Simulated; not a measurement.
# ScMo3: what a guessed cell relaxes into

Aim: relax a trial structure of ScMo3 and see where it ends.

Method: DFT PBE, scalar-relativistic, plane waves, PAW.

2 further runs of the same task are left out: 1 that didn't finish, 1 set aside as unsound or not needed.

## (1) Starting point

Symmetry: P-6m2, No. 187, hexagonal system. Conventional cell: a = 2.906 Å, b = 2.906 Å, c = 8.921 Å, α = 90.00°, β = 90.00°, γ = 120.00°. Sc (site symmetry -6m2) has 6 Mo at 2.81 Å and 6 Sc at 2.91 Å as nearest neighbours. Around Mo (site symmetry -6m2) lie 12 Mo at 2.77 to 2.91 Å. Around Mo (site symmetry 3m) lie 9 Mo at 2.77 to 2.91 Å and 3 Sc at 2.81 Å.

Coordinates:

```
Sc Mo
1.0
     2.90568    0.00000    0.00000
    -1.45284    2.51639    0.00000
     0.00000    0.00000    8.92111
Sc Mo
1 3
Direct
  0.00000 0.00000 0.00000
  0.00000 0.00000 0.50000
  0.33333 0.66667 0.25319
  0.33333 0.66667 0.74681
```

The cell is invented: species swapped into a database cell of InAg3 (P-6m2, No. 187), with Sc on the In sites and Mo on the Ag sites. Lengths come from tabulated atomic sizes and are only a guess.

## (2) The guess as it stands, on a coarse mesh

input.yaml

```yaml
crystal:
  lattice:
    - [2.90567542, 0.0, 0.0]
    - [-1.45283771, 2.51638873, 0.0]
    - [0.0, 0.0, 8.92110679]
  atoms:
    - { symbol: Sc, position: [0.0, 0.0, 0.0] }
    - { symbol: Mo, position: [0.0, 0.0, 0.5] }
    - { symbol: Mo, position: [0.33333333, 0.66666667, 0.25319499] }
    - { symbol: Mo, position: [0.33333333, 0.66666667, 0.74680501] }
basis:
  ecutwfc: 420
kpoints:
  mp_grid: { grid: [6, 6, 2] }
hamiltonian:
  xc: pbe
scf:
  occupations: { method: gaussian, width: 0.1 }
  lower_state_search: "off"
output:
  forces: true
  stress: true
  eigenvalues: true
```

Started as:

```sh
$ dft run input.yaml --threads 1 --pin off --max-ram 2560MiB --backend cpu --events-out ev --progress --plain --runs-dir out
```

Log, cut to the lines that bear on the results:

```text
[...]
SCF converged after 6 iterations
Free energy (F): -17001.910432 eV
[...]
E sigma→0 (E₀):  -17001.903699 eV
Entropy (-TS):   -0.013464 eV (-3.366 meV/atom)
Fermi energy:    18.491965 eV
[...]
--- Forces (eV/Å), atoms counted from 1 ---
  atom   1  Sc    -0.00000000    -0.00000000     0.00000000
  atom   2  Mo    -0.00000000    -0.00000000    -0.00000000
  atom   3  Mo     0.00000000     0.00000000     1.01268282
  atom   4  Mo     0.00000000     0.00000000    -1.01268282
[...]
--- Stress (GPa, compression-positive) ---
        8.056139      -0.000000      -0.000000
        0.000000       8.056139       0.000000
       -0.000000       0.000000       7.331322
  P = ⅓ Tr σ = 7.8145 GPa (78.145 kbar)
--- Band table (eV; the first three rows and the last of 14) ---
[...]
```

Wall time 11 s (1 thread of Intel Xeon at 2.50GHz (Skylake/Cascade Lake), shared host); peak memory 0.33 GiB.

From the probe: pressure 7.8 GPa, largest force 1.01 eV/Å, gap on this mesh none (metal). A guess like this is first relaxed loosely on the coarse mesh.

## (3) Rough relaxation on the coarse mesh

input.yaml: that of step 2 with these lines changed.

```diff
@@ -23 +23,6 @@
   eigenvalues: true
+relax:
+  adjacent_minimum: "off"
+  f_tol: 0.04
+  max_steps: 70
+  cell: { stress_tol: 0.4 }
```

Started as:

```sh
$ dft run input.yaml --threads 1 --pin off --max-ram 2560MiB --backend cpu --events-out ev --progress --plain --runs-dir out
```

Log:

```text
Warning: RAYON_NUM_THREADS=1 ignored (pool sized by the plan → 1); use --threads N
Engine: dft, x86_64-unknown-linux-gnu
Pseudopotentials: kind: paw
Pseudopotential: Sc, paw, valence charge 11, recommended cutoff 420 eV (normal), Sc.paw
Pseudopotential: Mo, paw, valence charge 14, recommended cutoff 420 eV (normal), Mo.paw
Functional definition: PBE
  parameter kappa = 0.804
  parameter beta = 0.06672455060314922
  exchange = pbe_x(kappa = kappa, mu = beta*pi^2/3)
  correlation = pbe_c(beta = beta)
Crystal: 4 atoms, lattice volume = 65.229 Å³
Basis set: ecut = 420 eV, 1265 PW (Γ), exchange–correlation on 40×40×120 points (8 copies of the dense FFT grid, shifted against one another)
Bands: 32, of which v1, the nominal top of the filled ones, is band 27 counted from 1 (26 counted from 0)
Symmetry: 12 space group operations
Space group: P-6m2 (ITA 187), of the structure as read, at distance tolerance 4.0e-5 Å
k-points: 14 of 72 (time reversal used)
Non-local potential: Sc, projectors of the file, l = 0: 3, l = 1: 2, l = 2: 3, l = 3: 1
Non-local potential: Mo, projectors of the file, l = 0: 3, l = 1: 2, l = 2: 2, l = 3: 1
PAW form: soft (Blöchl's): semilocal exchange-correlation on the pseudo side does not see the compensation charge
PAW one-centre angular grid: Sc, 590 points (default); XC on 64 Gauss nodes
PAW one-centre angular grid: Mo, 590 points (default); XC on 64 Gauss nodes
Initial density: superposition of atomic densities (neutral atoms: chi_scale 0, normalization atom), corrected by the library's trained network
Initial wavefunctions: pseudopotential atomic-orbital guess
Functional: x = pbe(κ = 0.804, μ = 0.2195149727645171), c = pbe(β = 0.06672455060314922)
SCF iter   1: F=—  HF=-17001.944574 eV  |F-HF|=—  |Δ(HF+E_count)|=         —  Δρ=1.40e-2  dr2=6.47e-1  ethr=1.77e-3  ⟨swp⟩=4.1  Hψ=1493  notcnv=0
preconditioner: auto → Kerker (q_TF=auto, 2.636 Å⁻¹)  [metal: Δε(μ)=0.126 eV  Ē_g=3.507 eV  σ=0.100 eV  W_gap=0.49  n_scr=24 (ndim 8)  ℏωp=21.1 eV  f_vac=0.000  D(μ)=2.31/eV (n_scr^D=12)]
SCF iter   2: F=—  HF=-17001.917370 eV  |F-HF|=—  |Δ(HF+E_count)|=   2.72e-2  Δρ=6.76e-3  dr2=1.26e-1  ethr=1.22e-3  ⟨swp⟩=1.1  Hψ=561  notcnv=0
SCF iter   3: F=—  HF=-17001.910440 eV  |F-HF|=—  |Δ(HF+E_count)|=   6.93e-3  Δρ=1.28e-3  dr2=8.47e-4  ethr=2.38e-4  ⟨swp⟩=1.6  Hψ=464  notcnv=0
SCF iter   4: F=—  HF=-17001.910387 eV  |F-HF|=—  |Δ(HF+E_count)|=   5.25e-5  Δρ=2.21e-4  dr2=6.72e-5  ethr=1.60e-6  ⟨swp⟩=2.4  Hψ=638  notcnv=0
SCF iter   5: F=—  HF=-17001.910432 eV  |F-HF|=—  |Δ(HF+E_count)|=   4.45e-5  Δρ=4.31e-5  dr2=3.18e-6  ethr=1.27e-7  ⟨swp⟩=2.1  Hψ=510  notcnv=0
SCF iter   6: F=-17001.910432 eV  HF=-17001.910432 eV  |F-HF|=3.93e-8  |Δ(HF+E_count)|=   1.43e-7  Δρ=8.03e-6  dr2=6.67e-8  ethr=1.89e-10  ⟨swp⟩=4.7  Hψ=1785  notcnv=0
SCF 1 converged in 6 iterations: F = -17001.910432 eV  dr2 = 6.67e-8
relax step   1: F+E_penalty+E_count = -17001.91043159 eV  Δ(F+E_penalty+E_count) = +0.000e0 eV  max|allowed force component| = 1.013e0 eV/Å  Δτ_max = 0.0000 Å  P = +7.815 GPa  Ω = 65.229 Å³  (6 SCF iters, dr2 threshold 1.00e-7 eV, accepted)
Crystal: 4 atoms, lattice volume = 74.135 Å³
Basis set: ecut = 420 eV, 1435 PW (Γ), exchange–correlation on 40×40×120 points (8 copies of the dense FFT grid, shifted against one another)
Initial density: handed on by an earlier stage of this run
Initial wavefunctions: those handed on with the density
SCF iter   1: F=—  HF=-17002.909433 eV  |F-HF|=—  |Δ(HF+E_count)|=         —  Δρ=5.47e-2  dr2=2.15e1  ethr=3.10e-3  ⟨swp⟩=9.1  Hψ=2065  notcnv=0
preconditioner: auto → Kerker (q_TF=auto, 2.580 Å⁻¹)  [metal: Δε(μ)=0.055 eV  Ē_g=3.421 eV  σ=0.100 eV  W_gap=0.29  n_scr=24 (ndim 8)  ℏωp=19.8 eV  f_vac=0.000  D(μ)=5.90/eV (n_scr^D=64)]
SCF iter   2: F=—  HF=-17002.116525 eV  |F-HF|=—  |Δ(HF+E_count)|=   7.93e-1  Δρ=2.39e-2  dr2=3.73e0  ethr=3.10e-3  ⟨swp⟩=2.1  Hψ=629  notcnv=0  defer=4
SCF iter   3: F=—  HF=-17001.954505 eV  |F-HF|=—  |Δ(HF+E_count)|=   1.62e-1  Δρ=7.25e-3  dr2=3.87e-2  ethr=3.10e-3  ⟨swp⟩=2.2  Hψ=607  notcnv=0  defer=4
SCF iter   4: F=—  HF=-17001.950293 eV  |F-HF|=—  |Δ(HF+E_count)|=   4.21e-3  Δρ=2.32e-3  dr2=2.14e-2  ethr=7.31e-5  ⟨swp⟩=2.1  Hψ=844  notcnv=0  defer=4
SCF iter   5: F=—  HF=-17001.949211 eV  |F-HF|=—  |Δ(HF+E_count)|=   1.08e-3  Δρ=5.60e-4  dr2=5.93e-4  ethr=4.04e-5  ⟨swp⟩=1.4  Hψ=452  notcnv=0  defer=4
SCF iter   6: F=—  HF=-17001.949171 eV  |F-HF|=—  |Δ(HF+E_count)|=   4.02e-5  Δρ=1.48e-4  dr2=2.82e-5  ethr=1.12e-6  ⟨swp⟩=1.7  Hψ=468  notcnv=0  defer=4
SCF iter   7: F=—  HF=-17001.949231 eV  |F-HF|=—  |Δ(HF+E_count)|=   6.04e-5  Δρ=3.32e-5  dr2=1.28e-6  ethr=5.31e-8  ⟨swp⟩=2.0  Hψ=522  notcnv=0  defer=4
SCF iter   8: F=-17001.949231 eV  HF=-17001.949231 eV  |F-HF|=6.29e-8  |Δ(HF+E_count)|=   1.26e-7  Δρ=7.87e-6  dr2=9.89e-8  ethr=7.55e-10  ⟨swp⟩=7.1  Hψ=1743  notcnv=0
SCF 2 converged in 8 iterations: F = -17001.949231 eV  dr2 = 9.89e-8
relax step   2: F+E_penalty+E_count = -17001.94923130 eV  Δ(F+E_penalty+E_count) = -3.880e-2 eV  max|allowed force component| = 4.787e-2 eV/Å  Δτ_max = 0.1971 Å  P = -7.734 GPa  Ω = 74.135 Å³  energy of the carried Pulay correction = -2.156e-3 eV  (8 SCF iters, dr2 threshold 4.00e-7 eV, accepted)
Crystal: 4 atoms, lattice volume = 69.530 Å³
Basis set: ecut = 420 eV, 1301 PW (Γ), exchange–correlation on 40×40×120 points (8 copies of the dense FFT grid, shifted against one another)
SCF iter   1: F=—  HF=-17002.141037 eV  |F-HF|=—  |Δ(HF+E_count)|=         —  Δρ=1.75e-2  dr2=2.16e0  ethr=3.10e-3  ⟨swp⟩=7.2  Hψ=1691  notcnv=0
preconditioner: auto → Kerker (q_TF=auto, 2.608 Å⁻¹)  [metal: Δε(μ)=0.079 eV  Ē_g=3.383 eV  σ=0.100 eV  W_gap=0.41  n_scr=24 (ndim 8)  ℏωp=20.4 eV  f_vac=0.000  D(μ)=4.76/eV (n_scr^D=50)]
SCF iter   2: F=—  HF=-17002.068734 eV  |F-HF|=—  |Δ(HF+E_count)|=   7.23e-2  Δρ=8.25e-3  dr2=5.21e-1  ethr=3.10e-3  ⟨swp⟩=1.2  Hψ=563  notcnv=0
preconditioner: auto → Resta (q_TF=auto, 2.608 Å⁻¹)  ε∞=36.7  [insulator: Δε(μ)=0.117 eV  Ē_g=3.417 eV  σ=0.100 eV  W_gap=0.56  n_scr=24 (ndim 8)  ℏωp=20.4 eV  f_vac=0.000  D(μ)=5.13/eV (n_scr^D=52)  ε∞_Penn≈36.7]
SCF iter   3: F=—  HF=-17002.047036 eV  |F-HF|=—  |Δ(HF+E_count)|=   2.17e-2  Δρ=1.76e-3  dr2=4.64e-3  ethr=9.84e-4  ⟨swp⟩=2.1  Hψ=497  notcnv=0
SCF iter   4: F=—  HF=-17002.046862 eV  |F-HF|=—  |Δ(HF+E_count)|=   1.75e-4  Δρ=6.15e-4  dr2=1.36e-3  ethr=8.76e-6  ⟨swp⟩=2.1  Hψ=531  notcnv=0
SCF iter   5: F=—  HF=-17002.046787 eV  |F-HF|=—  |Δ(HF+E_count)|=   7.50e-5  Δρ=1.82e-4  dr2=1.53e-4  ethr=2.56e-6  ⟨swp⟩=1.1  Hψ=444  notcnv=0
SCF iter   6: F=—  HF=-17002.046780 eV  |F-HF|=—  |Δ(HF+E_count)|=   6.92e-6  Δρ=3.35e-5  dr2=1.70e-6  ethr=2.89e-7  ⟨swp⟩=1.4  Hψ=452  notcnv=0  defer=3
SCF iter   7: F=-17002.046780 eV  HF=-17002.046780 eV  |F-HF|=7.89e-8  |Δ(HF+E_count)|=   1.22e-7  Δρ=9.82e-6  dr2=1.16e-7  ethr=7.55e-10  ⟨swp⟩=6.4  Hψ=1722  notcnv=0
SCF 3 converged in 7 iterations: F = -17002.046780 eV  dr2 = 1.16e-7
relax step   3: F+E_penalty+E_count = -17002.04677959 eV  Δ(F+E_penalty+E_count) = -9.755e-2 eV  max|allowed force component| = 6.084e-1 eV/Å  Δτ_max = 0.0144 Å  P = +3.444 GPa  Ω = 69.530 Å³  energy of the carried Pulay correction = -1.076e-3 eV  (7 SCF iters, dr2 threshold 4.00e-7 eV, accepted)
[... 11 lines left out ...]
relax step   4: F+E_penalty+E_count = -17002.11245387 eV  Δ(F+E_penalty+E_count) = -6.567e-2 eV  max|allowed force component| = 3.028e-2 eV/Å  Δτ_max = 0.0470 Å  P = +0.913 GPa  Ω = 69.975 Å³  energy of the carried Pulay correction = -1.184e-3 eV  (6 SCF iters, dr2 threshold 4.00e-7 eV, accepted)
[... 11 lines left out ...]
relax step   5: F+E_penalty+E_count = -17002.12923234 eV  Δ(F+E_penalty+E_count) = -1.678e-2 eV  max|allowed force component| = 1.588e-1 eV/Å  Δτ_max = 0.0016 Å  P = +0.514 GPa  Ω = 70.351 Å³  energy of the carried Pulay correction = -1.274e-3 eV  (6 SCF iters, dr2 threshold 4.00e-7 eV, accepted)
[... 13 lines left out ...]
relax step   6: F+E_penalty+E_count = -17002.01855254 eV  Δ(F+E_penalty+E_count) = +1.107e-1 eV  max|allowed force component| = 4.282e-1 eV/Å  Δτ_max = 0.0525 Å  P = +0.474 GPa  Ω = 72.121 Å³  energy of the carried Pulay correction = -1.693e-3 eV  (7 SCF iters, dr2 threshold 4.00e-7 eV, rejected (line search))
[... 14 lines left out ...]
relax step   7: F+E_penalty+E_count = -17002.14478765 eV  Δ(F+E_penalty+E_count) = -1.556e-2 eV  max|allowed force component| = 1.725e-2 eV/Å  Δτ_max = 0.0249 Å  P = -0.205 GPa  Ω = 71.176 Å³  energy of the carried Pulay correction = -1.470e-3 eV  (8 SCF iters, accepted)
[... 12 lines left out ...]
relax step   8: F+E_penalty+E_count = -17002.14474257 eV  Δ(F+E_penalty+E_count) = +4.508e-5 eV  max|allowed force component| = 1.809e-2 eV/Å  Δτ_max = 0.0017 Å  P = -0.037 GPa  Ω = 71.151 Å³  energy of the carried Pulay correction = -1.465e-3 eV  (6 SCF iters, dr2 threshold 4.00e-7 eV, rejected (line search))
[... 10 lines left out ...]
relax step   9: F+E_penalty+E_count = -17002.14520083 eV  Δ(F+E_penalty+E_count) = -4.132e-4 eV  max|allowed force component| = 4.398e-3 eV/Å  Δτ_max = 0.0008 Å  P = -0.002 GPa  Ω = 71.134 Å³  energy of the carried Pulay correction = -1.461e-3 eV  (6 SCF iters, accepted)
Basis set: ecut = 420 eV, 1385 PW (Γ), exchange–correlation on 48×48×120 points (8 copies of the dense FFT grid, shifted against one another)
Initial wavefunctions: pseudopotential atomic-orbital guess (no wavefunctions were taken with the density)
iter 1 solved again at ethr=3.96e-7 eV; its pass at ethr=3.10e-3 eV (dr2=2.10e-4 eV) is discarded
SCF iter   1: F=—  HF=-17002.146780 eV  |F-HF|=—  |Δ(HF+E_count)|=         —  Δρ=2.56e-4  dr2=4.24e-6  ethr=3.96e-7  ⟨swp⟩=3.0  Hψ=2607  notcnv=0
preconditioner: auto → Kerker (q_TF=auto, 2.598 Å⁻¹)  [metal: Δε(μ)=0.051 eV  Ē_g=3.442 eV  σ=0.100 eV  W_gap=0.27  n_scr=24 (ndim 8)  ℏωp=20.2 eV  f_vac=0.000  D(μ)=3.80/eV (n_scr^D=38)]
SCF iter   2: F=—  HF=-17002.146787 eV  |F-HF|=—  |Δ(HF+E_count)|=   6.38e-6  Δρ=1.33e-4  dr2=1.12e-6  ethr=8.00e-9  ⟨swp⟩=2.0  Hψ=781  notcnv=0
SCF iter   3: F=—  HF=-17002.146799 eV  |F-HF|=—  |Δ(HF+E_count)|=   1.23e-5  Δρ=6.13e-6  dr2=1.07e-8  ethr=2.12e-9  ⟨swp⟩=2.5  Hψ=811  notcnv=0
iter 4 did not close the SCF: its close was put off for the readings that it lacked (scf_convergence_deferred on its scf_iter line)
SCF iter   4: F=-17002.146799 eV  HF=-17002.146799 eV  |F-HF|=1.16e-10  |Δ(HF+E_count)|=   7.44e-9  Δρ=8.37e-7  dr2=4.09e-10  ethr=2.02e-11  ⟨swp⟩=2.1  Hψ=552  notcnv=0
iter 5 did not close the SCF: its close was put off for the readings that it lacked (scf_convergence_deferred on its scf_iter line)
SCF iter   5: F=-17002.146799 eV  HF=-17002.146799 eV  |F-HF|=7.28e-12  |Δ(HF+E_count)|=  8.73e-11  Δρ=2.46e-7  dr2=3.27e-11  ethr=1.00e-12  ⟨swp⟩=1.1  Hψ=450  notcnv=0
SCF iter   6: F=-17002.146799 eV  HF=-17002.146799 eV  |F-HF|=0.00e0  |Δ(HF+E_count)|=  7.28e-12  Δρ=4.63e-8  dr2=1.42e-12  ethr=1.00e-12  ⟨swp⟩=1.1  Hψ=954  notcnv=0
SCF 10 converged in 6 iterations: F = -17002.146799 eV  dr2 = 1.42e-12
relax step  10: F+E_penalty+E_count = -17002.14679894 eV  Δ(F+E_penalty+E_count) = -1.598e-3 eV  max|allowed force component| = 4.316e-3 eV/Å  Δτ_max = 0.0000 Å  P = +0.004 GPa  Ω = 71.134 Å³  stress off target by 2.62e-2 GPa  SCF on the basis re-selected at this cell (its energy is not comparable with the rows above)  (6 SCF iters)
basis re-selected at this cell: Δ(F+E_penalty+E_count) = -1.598e-3 eV, ΔP = +0.006 GPa vs the last step (what re-selecting the basis moved, of the pressure what is left beyond the Pulay correction that the steps carried, after the strain that the cell walked since its last selection, with what the two solves' SCF thresholds leave and, on support functions, any second-order correction that the steps lacked; it is no measure of the basis error at this ecutwfc). The dense FFT grid was sized anew with the basis: this SCF ran on 24×24×60 points, the steps before it on 20×20×60, so part of this shift can come from that change (see relax.cell in the input reference). This SCF's stress stands 2.62e-2 GPa from its target on what of the cell is left free (relax.cell.stress_tol is 4.00e-1 GPa) and its largest allowed force component is 4.32e-3 eV/Å (relax.f_tol is 4.00e-2 eV/Å): within both
SCF converged after 6 iterations
Free energy (F): -17002.146799 eV
Harris-Foulkes:  -17002.146799 eV  (|F-HF|=0.00e0)
Internal energy: -17002.127832 eV  (E = F + TS)
E sigma→0 (E₀):  -17002.137315 eV
Entropy (-TS):   -0.018967 eV (-4.742 meV/atom)
Fermi energy:    16.845447 eV
--- Per-component energies (eV) ---
  E_band       = -405.382539
  E_kinetic    = 1584.988630
  E_local      = -3820.089671  (includes V_loc(G=0)·N_el)
  E_nonlocal   = 515.099023
  E_hartree    = 1339.465083
  E_xc         = -653.799461
  E_vxc        = -814.846700  (∫ρ·V_xc dr)
  E_paw        = -10560.421222  (= ΣΔE_a)
  E_vpaw       = -549.464148  (= ΣTr[D̂ρ^β])
  E_aug_tail   = 0.000144  (compensation charges beyond the density's cutoff)
  E_ewald      = -5407.370358
  E_smearing   = -0.018967  (= −TS)
  E_closure    = 0.000000  (closes the sum)
  Σ components = -17002.146799   (vs F -17002.146799, Δ=0.00e0)
--- Forces (eV/Å), atoms counted from 1 ---
  atom   1  Sc    -0.00000000     0.00000000    -0.00000000
  atom   2  Mo    -0.00000000    -0.00000000    -0.00000000
  atom   3  Mo     0.00000000     0.00000000    -0.00431646
  atom   4  Mo     0.00000000     0.00000000     0.00431646
  max |Σ_I F_I| component: 5.55e-17 eV/Å
--- Stress (GPa, compression-positive) ---
        0.019650       0.000000      -0.000000
        0.000000       0.019650       0.000000
       -0.000000       0.000000      -0.026180
  P = ⅓ Tr σ = 0.0044 GPa (0.044 kbar)
--- Band table (eV; the first three rows and the last of 14) ---
  k-point 0: bands = ["-44.0327", "-43.7181", "-43.6123", "-32.0958", "-18.5743", "-17.9488", "-17.9488", "-17.7557", "-17.6377", "-17.6377", "-17.5109", "-17.5109", "-17.2195", "-10.7550", "-10.4870", "-10.4870", "10.5055", "12.1980", "12.5363", "13.3705", "15.0261", "15.0261", "15.0272", "15.0272", "16.4332", "16.4332", "16.4538", "17.1925", "17.1925", "17.8092", "18.4064", "18.5219"]
  k-point 1: bands = ["-44.0327", "-43.7182", "-43.6122", "-32.0958", "-18.5711", "-17.9487", "-17.9487", "-17.7661", "-17.6379", "-17.6379", "-17.5107", "-17.5107", "-17.2119", "-10.7555", "-10.4870", "-10.4870", "10.8982", "11.5844", "12.2788", "13.6902", "15.0100", "15.0100", "15.0178", "15.0178", "16.4284", "16.4284", "17.1689", "17.3147", "17.3147", "17.9975", "18.2228", "18.8358"]
  k-point 2: bands = ["-44.0024", "-43.7055", "-43.6184", "-32.0770", "-18.5407", "-18.1698", "-18.0015", "-17.7474", "-17.7451", "-17.6639", "-17.5092", "-17.4996", "-17.2270", "-10.7374", "-10.6149", "-10.5161", "11.2645", "12.7067", "13.0524", "13.5163", "14.7044", "14.8489", "15.2106", "15.5414", "15.8443", "16.2139", "16.7278", "16.9889", "17.1155", "17.3306", "18.3530", "18.3841"]
  k-point 13: bands = ["-43.8731", "-43.6623", "-43.6612", "-32.0103", "-18.5058", "-18.4819", "-18.3945", "-17.9389", "-17.9354", "-17.6918", "-17.6512", "-17.4254", "-17.3178", "-10.8348", "-10.8343", "-10.6759", "13.1624", "13.8441", "13.9743", "13.9979", "14.6799", "14.9007", "14.9837", "15.2208", "15.7775", "16.2527", "16.7583", "17.4118", "18.1966", "18.3043", "19.6432", "19.7626"]
--- Relaxed structure (9 steps of the walk, 7 accepted, 1 SCFs on fresh bases) ---
  F+E_penalty+E_count = -17002.14679894 eV   max|allowed force component| = 4.316e-3 eV/Å   (the final SCF, on the basis selected at the relaxed cell)
  cell:  # Å, volume = 71.1344 Å³
    - [3.1012134505147078, 1.085454114721321e-17, -1.3246232967920067e-18]
    - [-1.5506067252573539, 2.685729630703732, 6.623116483960057e-19]
    - [-4.06690499675797e-18, 8.287420506967702e-33, 8.540547600898323]
  atoms:
    - { symbol: Sc, position: [-1.8503717008154225e-17, -9.251858607474687e-18, 1.5111924930461065e-34] }
    - { symbol: Mo, position: [-1.8503717008154222e-17, -9.251858607474683e-18, 0.5] }
    - { symbol: Mo, position: [0.33333333333333337, 0.6666666666666667, 0.27468435323947] }
    - { symbol: Mo, position: [0.33333333333333337, 0.6666666666666667, 0.7253156467605301] }
```

Wall time 97 s (1 thread of Intel Xeon at 2.50GHz (Skylake/Cascade Lake), shared host); peak memory 0.36 GiB.

Step by step:

```csv
step,E - E(step 1) (eV/cell),largest force component (eV/Å),pressure (GPa),volume (Å³)
1,0.0000,1.0127,7.81,65.23
2,-0.0388,0.0479,-7.73,74.13
3,-0.1363,0.6084,3.44,69.53
4,-0.2020,0.0303,0.91,69.97
5,-0.2188,0.1588,0.51,70.35
6,-0.1081,0.4282,0.47,72.12
7,-0.2344,0.0173,-0.20,71.18
8,-0.2343,0.0181,-0.04,71.15
9,-0.2348,0.0044,0.00,71.13
10,-0.2364,0.0043,0.00,71.13
```

Step 1 is the start. Step 10 repeats the geometry before it on a plane-wave basis chosen anew for that cell, so its energy need not be comparable with the rows above. Steps 6, 8 were tried and not accepted.

|  | before | after | change |
| --- | --- | --- | --- |
| a (Å) | 2.906 | 3.101 | +6.7 % |
| b (Å) | 2.906 | 3.101 | +6.7 % |
| c (Å) | 8.921 | 8.541 | -4.3 % |
| volume (Å³/atom) | 16.31 | 17.78 | +9.1 % |
| shortest distance (Å) | 2.768 | 2.628 | -5.0 % |
| space group (0.01 Å) | P-6m2 | P-6m2 | same |

Forces and stress were held to the start's 12 operations: a distortion of lower symmetry was not tested.

## (4) Spin check on a coarse mesh

input.yaml

```yaml
crystal:
  lattice:
    - [3.1012134505, 0.0, 0.0]
    - [-1.5506067253, 2.6857296307, 0.0]
    - [0.0, 0.0, 8.5405476009]
  atoms:
    - { symbol: Sc, position: [0.0, 0.0, 0.0], spin: 1.0 }
    - { symbol: Mo, position: [0.0, 0.0, 0.5], spin: 1.0 }
    - { symbol: Mo, position: [0.3333333333, 0.6666666667, 0.2746843532], spin: 1.0 }
    - { symbol: Mo, position: [0.3333333333, 0.6666666667, 0.7253156468], spin: 1.0 }
basis:
  ecutwfc: 420
kpoints:
  mp_grid: { grid: [6, 6, 2] }
hamiltonian:
  xc: pbe
scf:
  occupations: { method: gaussian, width: 0.1 }
  lower_state_search: "off"
output:
  forces: true
  stress: true
  eigenvalues: true
  populations: true
magnetization:
  spin_polarized: true
```

Started as:

```sh
$ dft run input.yaml --threads 1 --pin off --max-ram 2560MiB --backend cpu --events-out ev --progress --plain --runs-dir out
```

Log, cut to the lines that bear on the results:

```text
[...]
SCF converged after 17 iterations
Magnetization: -0.0000 μB (26.5000 up, 26.5000 down)
Absolute magnetization: 0.0000 μB (∫|ρ↑−ρ↓|, with the PAW one-centre terms)
Spin contamination: 0.0000 ħ² per cell (⟨S²⟩ above its minimum at these occupations)
[...]
        0.019647      -0.000000       0.000000
       -0.000000       0.019647       0.000000
        0.000000       0.000000      -0.026194
  P = ⅓ Tr σ = 0.0044 GPa (0.044 kbar)
--- Band table (eV; the first three rows and the last of 28) ---
[...]
--- Löwdin populations: 4 sites ---
  site symbol       q [e]    m [muB]
     0     Sc     10.6587    -0.0000
     1     Mo     13.8726    -0.0000
     2     Mo     14.1039     0.0000
     3     Mo     14.1039     0.0000
  spilling = 0.004924 (of n_electrons = 53.000000)
```

It took 37 s on 1 thread of Intel Xeon at 2.50GHz (Skylake/Cascade Lake), shared host; peak memory 0.37 GiB.

By site:

| atom | Löwdin electrons |
| --- | --- |
| Sc1 | 10.66 |
| Mo2 | 13.87 |
| Mo3 | 14.10 |
| Mo4 | 14.10 |

The Löwdin counts miss 0.26 of the 53 electrons, which the atomic orbitals do not span, so they are no charges.

The same cell is solved with trial moments on Mo and Sc. The largest site moment that stays is 0.00 μB and the cell's total 0.00 μB. The workflow keeps spin only above 0.25 μB on a site, so the next run goes without spin.

(Part 1 of 3 ends here.)
